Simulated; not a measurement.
# CaCu2S2: magnetic states, part 2 of 4

The task, for CaCu2S2: make a base run at the listed cell, then find which magnetic order is lowest.

DFT PBE, scalar-relativistic, plane waves, PAW for the base; runs at other levels say so in their headings and inputs. The steps go on from the part before. Steps at another level of theory say so in their titles or inputs.

## 5. Magnetic start: antiferromagnetic in the cell, signs +-

Contents of input.yaml:

```yaml
crystal:
  lattice:
    - [3.9399999606, 0.0, 0.0]
    - [-1.9699999803, 3.4121400568, 0.0]
    - [0.0, 0.0, 6.523]
  atoms:
    - { symbol: Ca, position: [0.0, 0.0, 0.0] }
    - { symbol: Cu, position: [0.3333333333, 0.6666666667, 0.37649], spin: 1.0 }
    - { symbol: Cu, position: [0.6666666667, 0.3333333333, 0.62351], spin: -1.0 }
    - { symbol: S, position: [0.3333333333, 0.6666666667, 0.7463] }
    - { symbol: S, position: [0.6666666667, 0.3333333333, 0.2537] }
basis:
  ecutwfc: 420
kpoints:
  mp_grid: { grid: [12, 12, 4] }
hamiltonian:
  xc: pbe
scf:
  occupations: { method: gaussian, width: 0.02 }
output:
  forces: true
  stress: true
  eigenvalues: true
  populations: true
magnetization:
  spin_polarized: true
```

Command:

```sh
> dft run input.yaml --threads 1 --pin off --max-ram 2560MiB --backend cpu --events-out ev --progress --plain --runs-dir out
```

The log of the run:

```text
Warning: RAYON_NUM_THREADS=1 ignored (pool sized by the plan → 1); use --threads N
Engine: dft, aarch64-unknown-linux-gnu
Pseudopotentials: kind: paw
Pseudopotential: Ca, paw, valence charge 10, recommended cutoff 420 eV (normal), Ca.paw
Pseudopotential: Cu, paw, valence charge 19, recommended cutoff 420 eV (normal), Cu.paw
Pseudopotential: S, paw, valence charge 6, recommended cutoff 420 eV (normal), S.paw
Functional definition: PBE
  parameter kappa = 0.804
  parameter beta = 0.06672455060314922
  exchange = pbe_x(kappa = kappa, mu = beta*pi^2/3)
  correlation = pbe_c(beta = beta)
Crystal: 5 atoms, lattice volume = 87.694 Å³
Basis set: ecut = 420 eV, 1761 PW (Γ), exchange–correlation on 54×54×90 points (8 copies of the dense FFT grid, shifted against one another)
Bands: 38, of which v1, the nominal top of the filled ones, is band 30 counted from 1 (29 counted from 0)
Symmetry: 6 space group operations
Space group: P3m1 (ITA 156), of the structure as read, at distance tolerance 4.4e-5 Å
Magnetic group: BNS 164.87 (UNI 1317), of the structure as read, at distance tolerance 4.4e-5 Å
k-points: 69 of 576 (time reversal used)
Non-local potential: Ca, projectors of the file, l = 0: 3, l = 1: 2, l = 2: 2
Non-local potential: Cu, projectors of the file, l = 0: 3, l = 1: 2, l = 2: 3, l = 3: 1
Non-local potential: S, projectors of the file, l = 0: 2, l = 1: 2, l = 2: 2
PAW form: soft (Blöchl's): semilocal exchange-correlation on the pseudo side does not see the compensation charge
PAW one-centre angular grid: Ca, 110 points (default); XC on 64 Gauss nodes
PAW one-centre angular grid: Cu, 590 points (default); XC on 64 Gauss nodes
PAW one-centre angular grid: S, 110 points (default); XC on 64 Gauss nodes
Initial density: superposition of atomic densities (chi_scale 0.1, normalization cell, long waves kept (reshape's long-wave potential 0.11 eV rms))
Starting moments: Σ|m| = 2 μB on 2 of 5 sites
Starting magnetic order: antiferromagnet; an inversion exchanges its spin sublattices: spin-degenerate at every k-point
Initial wavefunctions: pseudopotential atomic-orbital guess
Functional: x = pbe(κ = 0.804, μ = 0.2195149727645171), c = pbe(β = 0.06672455060314922)
SCF iter   1: F=—  HF=-16882.906191 eV  |F-HF|=—  |Δ(HF+E_count)|=         —  Δρ=1.87e-1 (↑1.87e-1 ↓1.87e-1)  dr2=1.87e2  dr2_m=6.36e-2  M=0.000 μB ∫|m|=2.221 μB  β_m=1.00  ethr=3.10e-3  ⟨swp⟩=11.2  Hψ=29036  notcnv=0
preconditioner: auto → Kerker (q_TF=auto, 2.561 Å⁻¹)  [metal: Δε(μ)=0.003 eV  Ē_g=5.730 eV  σ=0.020 eV  W_gap=0.09  n_scr=22 (ndim 8)  ℏωp=23.8 eV  f_vac=0.003  D(μ)=8.92/eV (n_scr^D=122)]
spin=Collinear: Kerker preconditioning applied to the charge; magnetization (m = ρ↑ − ρ↓) channel mixes plain (no charge-response kernel on spin).
SCF iter   2: F=—  HF=-16882.174682 eV  |F-HF|=—  |Δ(HF+E_count)|=   7.32e-1  Δρ=1.25e-1 (↑1.25e-1 ↓1.25e-1)  dr2=1.68e1  dr2_m=4.83e0  M=0.000 μB ∫|m|=0.187 μB  β_m=0.30  ethr=3.10e-3  ⟨swp⟩=4.0  Hψ=14963  notcnv=0  defer=218
preconditioner: auto → Resta (q_TF=auto, 2.561 Å⁻¹)  ε∞=5.8  [insulator: Δε(μ)=2.118 eV  Ē_g=11.706 eV  σ=0.020 eV  W_gap=1.00  n_scr=22 (ndim 8)  ℏωp=25.7 eV  f_vac=0.001  D(μ)=0.00/eV (n_scr^D=0)  ε∞_Penn≈5.8]
spin=Collinear: Resta preconditioning applied to the charge; magnetization (m = ρ↑ − ρ↓) channel mixes plain (no charge-response kernel on spin).
SCF iter   3: F=—  HF=-16876.041119 eV  |F-HF|=—  |Δ(HF+E_count)|=    6.13e0  Δρ=5.71e-2 (↑5.71e-2 ↓5.71e-2)  dr2=1.30e0  dr2_m=2.17e0  M=0.000 μB ∫|m|=0.244 μB  β_m=0.30  ethr=3.10e-3  ⟨swp⟩=3.0  Hψ=13180  notcnv=0  defer=222
SCF iter   4: F=—  HF=-16875.914812 eV  |F-HF|=—  |Δ(HF+E_count)|=   1.26e-1  Δρ=3.78e-2 (↑3.78e-2 ↓3.78e-2)  dr2=3.91e-1  dr2_m=1.11e0  M=0.000 μB ∫|m|=0.219 μB  β_m=0.30  ethr=2.16e-3  ⟨swp⟩=2.0  Hψ=9172  notcnv=0  defer=224
SCF iter   5: F=—  HF=-16875.981970 eV  |F-HF|=—  |Δ(HF+E_count)|=   6.72e-2  Δρ=3.04e-2 (↑3.04e-2 ↓3.04e-2)  dr2=2.66e-1  dr2_m=6.57e-1  M=0.000 μB ∫|m|=0.142 μB  β_m=0.30  ethr=6.51e-4  ⟨swp⟩=3.2  Hψ=8900  notcnv=0  defer=224
Mixer restart at iter 5: flushing history
spin-set hold released at iteration 5 (site moments contracting): the magnetisation degrees of freedom join the quasi-Newton model from the next iteration; the mixer history was flushed
SCF iter   6: F=—  HF=-16875.980027 eV  |F-HF|=—  |Δ(HF+E_count)|=   1.94e-3  Δρ=2.08e-2 (↑2.08e-2 ↓2.08e-2)  dr2=9.33e-3  dr2_m=3.46e-1  M=0.000 μB ∫|m|=0.119 μB  β_m=0.53  ethr=4.44e-4  ⟨swp⟩=2.1  Hψ=8608  notcnv=0  defer=224
SCF iter   7: F=—  HF=-16876.081679 eV  |F-HF|=—  |Δ(HF+E_count)|=   1.02e-1  Δρ=1.47e-2 (↑1.47e-2 ↓1.47e-2)  dr2=3.26e-1  dr2_m=5.65e-2  M=0.000 μB ∫|m|=0.053 μB  β_m=0.48  ethr=1.56e-5  ⟨swp⟩=3.3  Hψ=12344  notcnv=0  defer=224
SCF iter   8: F=—  HF=-16876.012946 eV  |F-HF|=—  |Δ(HF+E_count)|=   6.87e-2  Δρ=8.50e-4 (↑8.50e-4 ↓8.50e-4)  dr2=1.88e-3  dr2_m=1.59e-4  M=0.000 μB ∫|m|=0.016 μB  β_m=0.74  ethr=1.56e-5  ⟨swp⟩=3.1  Hψ=12453  notcnv=0  defer=224
SCF iter   9: F=—  HF=-16876.013620 eV  |F-HF|=—  |Δ(HF+E_count)|=   6.74e-4  Δρ=5.74e-4 (↑5.74e-4 ↓5.74e-4)  dr2=7.97e-4  dr2_m=8.92e-6  M=0.000 μB ∫|m|=0.006 μB  β_m=0.87  ethr=3.14e-6  ⟨swp⟩=2.0  Hψ=6969  notcnv=0  defer=224
SCF iter  10: F=—  HF=-16876.013750 eV  |F-HF|=—  |Δ(HF+E_count)|=   1.30e-4  Δρ=9.98e-5 (↑9.98e-5 ↓9.80e-5)  dr2=3.81e-5  dr2_m=2.12e-7  M=0.000 μB ∫|m|=0.000 μB  β_m=0.93  ethr=1.33e-6  ⟨swp⟩=2.0  Hψ=7246  notcnv=0  defer=224
SCF iter  11: F=—  HF=-16876.013755 eV  |F-HF|=—  |Δ(HF+E_count)|=   5.32e-6  Δρ=9.06e-5 (↑9.06e-5 ↓9.06e-5)  dr2=2.61e-5  dr2_m=9.70e-9  M=0.000 μB ∫|m|=0.000 μB  β_m=0.97  ethr=6.35e-8  ⟨swp⟩=2.0  Hψ=6285  notcnv=0  defer=224
SCF iter  12: F=—  HF=-16876.013769 eV  |F-HF|=—  |Δ(HF+E_count)|=   1.42e-5  Δρ=1.42e-4 (↑1.42e-4 ↓1.39e-4)  dr2=4.27e-5  dr2_m=3.08e-9  M=0.000 μB ∫|m|=0.000 μB  β_m=0.62  ethr=4.35e-8  ⟨swp⟩=2.0  Hψ=8868  notcnv=0  defer=224
SCF iter  13: F=—  HF=-16876.013760 eV  |F-HF|=—  |Δ(HF+E_count)|=   9.48e-6  Δρ=1.53e-5 (↑1.49e-5 ↓1.53e-5)  dr2=4.76e-7  dr2_m=1.19e-8  M=0.000 μB ∫|m|=0.000 μB  β_m=0.81  ethr=4.35e-8  ⟨swp⟩=2.0  Hψ=7009  notcnv=0  defer=224
SCF iter  14: F=—  HF=-16876.013760 eV  |F-HF|=—  |Δ(HF+E_count)|=   3.79e-7  Δρ=3.56e-6 (↑3.56e-6 ↓2.84e-6)  dr2=1.31e-8  dr2_m=5.56e-9  M=0.000 μB ∫|m|=0.000 μB  β_m=0.90  ethr=1.67e-10  ⟨swp⟩=10.9  Hψ=23412  notcnv=0
SCF iter  15: F=—  HF=-16876.013760 eV  |F-HF|=—  |Δ(HF+E_count)|=   2.80e-8  Δρ=7.22e-7 (↑5.24e-7 ↓7.22e-7)  dr2=8.54e-10  dr2_m=1.14e-10  M=0.000 μB ∫|m|=0.000 μB  β_m=0.95  ethr=2.19e-11  ⟨swp⟩=3.0  Hψ=12501  notcnv=0
SCF iter  16: F=-16876.013760 eV  HF=-16876.013760 eV  |F-HF|=0.00e0  |Δ(HF+E_count)|=   1.08e-9  Δρ=1.83e-7 (↑1.83e-7 ↓1.63e-7)  dr2=1.12e-10  dr2_m=1.67e-12  M=0.000 μB ∫|m|=0.000 μB  ethr=1.42e-12  ⟨swp⟩=2.4  Hψ=10068  notcnv=0
SCF 1 converged in 16 iterations: F = -16876.013760 eV  dr2 = 1.12e-10
WARN: the starting moments were not kept: the SCF closed with an absolute magnetisation of 2.7e-6 μB, where they sum to 2 μB in size (2 sites). That is at most 0.1 of that sum. Measured as dr2_m measures the in/out step, that magnetisation stands 6.3e-13 eV from none, at or under the dr2_threshold of 1.0e-7 eV: it is no larger than a step whose dr2_m would equal this threshold. The system may hold no moment; this SCF shows only that its start led to no more than that. To try another start: raise the starting moments (crystal.atoms[].spin, magnetization.per_species, magnetization.initial_magnetization, or on a non-collinear deck that types none of these the spinor_matrix: blocks that start its atoms; where the total moment is fixed, keep their sum and leave initial_magnetization as it is; typed ones take the place of any that the run laid by itself, positive ones on a crystal's lanthanoids without a Hubbard term where scf.initial_density.shell_occupations: [] is typed) or, if the notice of its spin-set hold's release reads "site moments contracting" or "site moments show no strong build", lengthen the hold (scf.mixing.spin_hold: { on: { confirm: 4 } }). Each may lead to a state that holds a moment. A second SCF, from the converged charge density, with the starting moments and any scf.initial_density.shell_occupations laid on it anew, would have followed, and was not run: the deck does not ask for one (magnetization.retry_lost_moments is false, the default). To let it run, set magnetization.retry_lost_moments: true and run the deck again, where that key's refused combinations let it; where memory then withholds it, that run's warning says so.
SCF converged after 16 iterations
Magnetization: 0.0000 μB (30.0000 up, 30.0000 down)
Absolute magnetization: 0.0000 μB (∫|ρ↑−ρ↓|, with the PAW one-centre terms)
Spin contamination: 0.0000 ħ² per cell (⟨S²⟩ above its minimum at these occupations)
Per-site moments (μB) at R_I (Å): [(-1.2175399240034133e-10, 1.160377818273424), (-1.63479805275347e-8, 0.994806745288067), (2.142144247309237e-8, 0.994806745288067), (3.6618008773426143e-7, 0.994806745288067), (-3.6425025624218903e-7, 0.994806745288067)]
Free energy (F): -16876.013760 eV
Harris-Foulkes:  -16876.013760 eV  (|F-HF|=0.00e0)
Internal energy: -16876.013760 eV  (E = F + TS)
E sigma→0 (E₀):  -16876.013760 eV
Fermi energy:    10.525276 eV
--- Per-component energies (eV) ---
  E_band       = -1027.893126
  E_kinetic    = 1095.652485
  E_local      = -12430.626635  (includes V_loc(G=0)·N_el)
  E_nonlocal   = 919.868271
  E_hartree    = 5487.249231
  E_xc         = -510.179947
  E_vxc        = -576.808220  (∫ρ·V_xc dr)
  E_paw        = -5402.318103  (= ΣΔE_a)
  E_vpaw       = -1010.478124  (= ΣTr[D̂ρ^β])
  E_aug_tail   = 0.000607  (compensation charges beyond the density's cutoff)
  E_ewald      = -6035.659669
  E_smearing   = -0.000000  (= −TS)
  E_closure    = -0.000000  (closes the sum)
  Σ components = -16876.013760   (vs F -16876.013760, Δ=0.00e0)
--- Forces (eV/Å), atoms counted from 1 ---
  atom   1  Ca     0.00000000     0.00000000    -0.00000039
  atom   2  Cu     0.00000000     0.00000000    -0.00636315
  atom   3  Cu     0.00000000     0.00000000     0.00636369
  atom   4  S      0.00000000     0.00000000    -0.26016478
  atom   5  S      0.00000000     0.00000000     0.26016527
  max |Σ_I F_I| component: 6.27e-7 eV/Å
--- Stress (GPa, compression-positive) ---
       -0.791835       0.000000       0.000000
       -0.000000      -0.791835       0.000000
        0.000000       0.000000      -0.553077
  P = ⅓ Tr σ = -0.7122 GPa (-7.122 kbar)
--- Band table (eV; the first three rows and the last of 138) ---
  k-point 0 ↑: bands = ["-101.7726", "-101.7707", "-59.2133", "-59.2049", "-59.1615", "-59.1615", "-59.1529", "-59.1529", "-30.5713", "-11.6848", "-11.5733", "-11.5733", "-3.9451", "-3.0480", "4.0548", "5.9717", "5.9717", "5.9968", "5.9968", "6.0822", "7.5452", "7.5452", "8.1063", "8.2953", "8.2953", "9.3514", "9.3514", "9.8482", "9.9865", "9.9865", "11.0638", "12.2347", "12.7739", "13.2568", "13.2568", "14.0516", "14.0516", "16.0901"]
  k-point 1 ↑: bands = ["-101.7726", "-101.7706", "-59.2133", "-59.2049", "-59.1615", "-59.1615", "-59.1529", "-59.1529", "-30.5713", "-11.6855", "-11.5733", "-11.5733", "-3.8319", "-3.1935", "4.3346", "5.7764", "5.8444", "5.8444", "6.1335", "6.1335", "7.5805", "7.5805", "8.0993", "8.2728", "8.2728", "9.3781", "9.3781", "9.4830", "9.8553", "9.8553", "11.7653", "12.1901", "13.0661", "13.3244", "13.3244", "14.2662", "14.2662", "16.0631"]
  k-point 2 ↑: bands = ["-101.7726", "-101.7706", "-59.2133", "-59.2049", "-59.1614", "-59.1614", "-59.1529", "-59.1529", "-30.5713", "-11.6863", "-11.5733", "-11.5733", "-3.5966", "-3.4602", "4.9223", "5.1546", "5.7894", "5.7894", "6.1980", "6.1980", "7.6186", "7.6186", "8.0998", "8.2492", "8.2492", "9.3031", "9.4245", "9.4245", "9.7097", "9.7097", "11.9734", "12.3339", "13.3245", "13.3245", "13.9956", "14.7795", "14.7795", "14.8768"]
  k-point 68 ↓: bands = ["-101.7716", "-101.7716", "-59.2097", "-59.2097", "-59.1628", "-59.1568", "-59.1568", "-59.1519", "-30.5596", "-11.6789", "-11.6789", "-11.6309", "-2.9652", "-2.9652", "4.4501", "4.4501", "5.2016", "5.5273", "6.1162", "6.1162", "7.4522", "7.5518", "7.8796", "7.8796", "8.0888", "8.2293", "8.2293", "8.8676", "8.8676", "9.2064", "13.0998", "13.0998", "14.1490", "14.6042", "14.6042", "15.0465", "15.7168", "15.7168"]
--- Löwdin populations: 5 sites ---
  site symbol       q [e]    m [muB]
     0     Ca      8.4049    -0.0000
     1     Cu     18.4604     0.0000
     2     Cu     18.4604    -0.0000
     3      S      6.9818     0.0000
     4      S      6.9818    -0.0000
  spilling = 0.011843 (of n_electrons = 60.000000)
```

It took 89 s on 1 thread of Arm Neoverse V1, shared host; peak memory 0.55 GiB.

This run gives -3375.2028 eV/atom at zero smearing, pressure -0.71 GPa, largest force 0.260 eV/Å and a gap of 1.08 eV on the mesh. The moments have vanished. The log warns that the starting moments were lost.

## 6. The magnetic starts in order of energy

All runs keep the base geometry. Signs run over the atoms with starting moments. Energies are extrapolated to zero smearing. Site moments are spin moments in atom-centred spheres that scale with the neighbour distance.

```tsv
start	ends	energy above the lowest (meV/atom)	site moments (μB)	gap on the mesh (eV)	pressure (GPa)	CPU time
no spin	non-magnetic (imposed)	0.00	none	1.08	-0.7	13 s
large parallel starting moments	non-magnetic	0.00	none over 0.05	1.08	-0.7	52 s
antiferromagnetic in the cell, signs +-	non-magnetic	0.00	none over 0.05	1.08	-0.7	89 s
```

[end of part 2 of 4]
